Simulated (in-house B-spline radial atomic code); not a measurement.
# Br⁷⁺: ionisation energy by several methods

How far do functionals differ on the ionisation energy of Br⁷⁺? Each run solves Br⁷⁺ and then the next ion ([Ar] 3d9).

Program: in-house B-spline radial atomic code version 1. Level of theory: Dirac-Coulomb, several functionals, exact exchange averaged over the configuration; spherical all-electron atom at the radial basis limit. These are calculated values, not measurements, unless marked.

## Step 1: The atom as given

| Property | Result |
| --- | --- |
| element | bromine (Z = 35) |
| charge | +7 |
| electrons | 28 |
| configuration | [Ar] 3d10 |
| nucleus | Fermi, rms radius 4.163 fm |

The outer shells:

[Ar] 3d10
```
[Ar] core
3d [↑↓][↑↓][↑↓][↑↓][↑↓]
```

## Step 2: CAM-B3LYP, a range-separated hybrid

Settings of the run:

```ini
Z = 35
electrons = 28.0
configuration = [Ar] 3d10
hamiltonian = dirac
method = camb3lyp
spin_polarised = False
nucleus = fermi
rms_radius = 4.1629
mass_number = 79
atomic_mass = 78.918337574
speed_of_light = 137.035999084
exact_exchange = averaged over the configuration
```

The run is started by

```console
$ python run_scf.py task.json out
```

One command runs all members of the session, one after another, from task.json.

## Step 3: B3LYP, a global hybrid

Settings: those of step 2 with these lines changed.

```diff
@@ -4,3 +4,3 @@
 hamiltonian = dirac
-method = camb3lyp
+method = b3lyp
 spin_polarised = False
```

## Step 4: BHandHLYP, a global hybrid

Settings: those of step 3 with these lines changed.

```diff
@@ -4,3 +4,3 @@
 hamiltonian = dirac
-method = b3lyp
+method = bhandhlyp
 spin_polarised = False
```

## Step 5: PBE0, a global hybrid

Settings: those of step 4 with these lines changed.

```diff
@@ -4,3 +4,3 @@
 hamiltonian = dirac
-method = bhandhlyp
+method = pbe0
 spin_polarised = False
```

**Question.** The tabulated ionisation energy is 192.61 ± 0.06 eV (measured; NIST Atomic Spectra Database). What does each method give, and which comes nearest?

As calculated:

| method | rung | total energy (hartree) | ΔSCF (eV) | with Breit, QED, recoil (eV) | −ε highest (eV) | corrected ΔSCF less tabulated (eV) |
| --- | --- | --- | --- | --- | --- | --- |
| B3LYP | global hybrid | -2593.4526 | 193.06 | 193.04 | 179.66 (3d5/2) | +0.43 |
| BHandHLYP | global hybrid | -2593.4273 | 192.71 | 192.70 | 185.62 (3d5/2) | +0.09 |
| PBE0 | global hybrid | -2593.1647 | 192.94 | 192.93 | 180.59 (3d5/2) | +0.32 |
| CAM-B3LYP | range-separated hybrid | -2593.5608 | 192.99 | 192.98 | 181.66 (3d5/2) | +0.37 |

The tabulated ionisation energy is 192.61 ± 0.06 eV (measured; NIST Atomic Spectra Database). BHandHLYP comes nearest (+0.09 eV) and B3LYP is farthest (+0.43 eV, 0.22 %). Open shells are averaged (over orientations, and over spins where the run is restricted), while tables refer to the lowest levels.

**Sources of the measured values.**

From NIST Atomic Spectra Database: ionisation energy of Br⁷⁺ 192.61 ± 0.06 eV.

Run times: 4 timed runs behind this needed 1.7 to 2.6 s of wall time each, on one thread (processor not recorded).
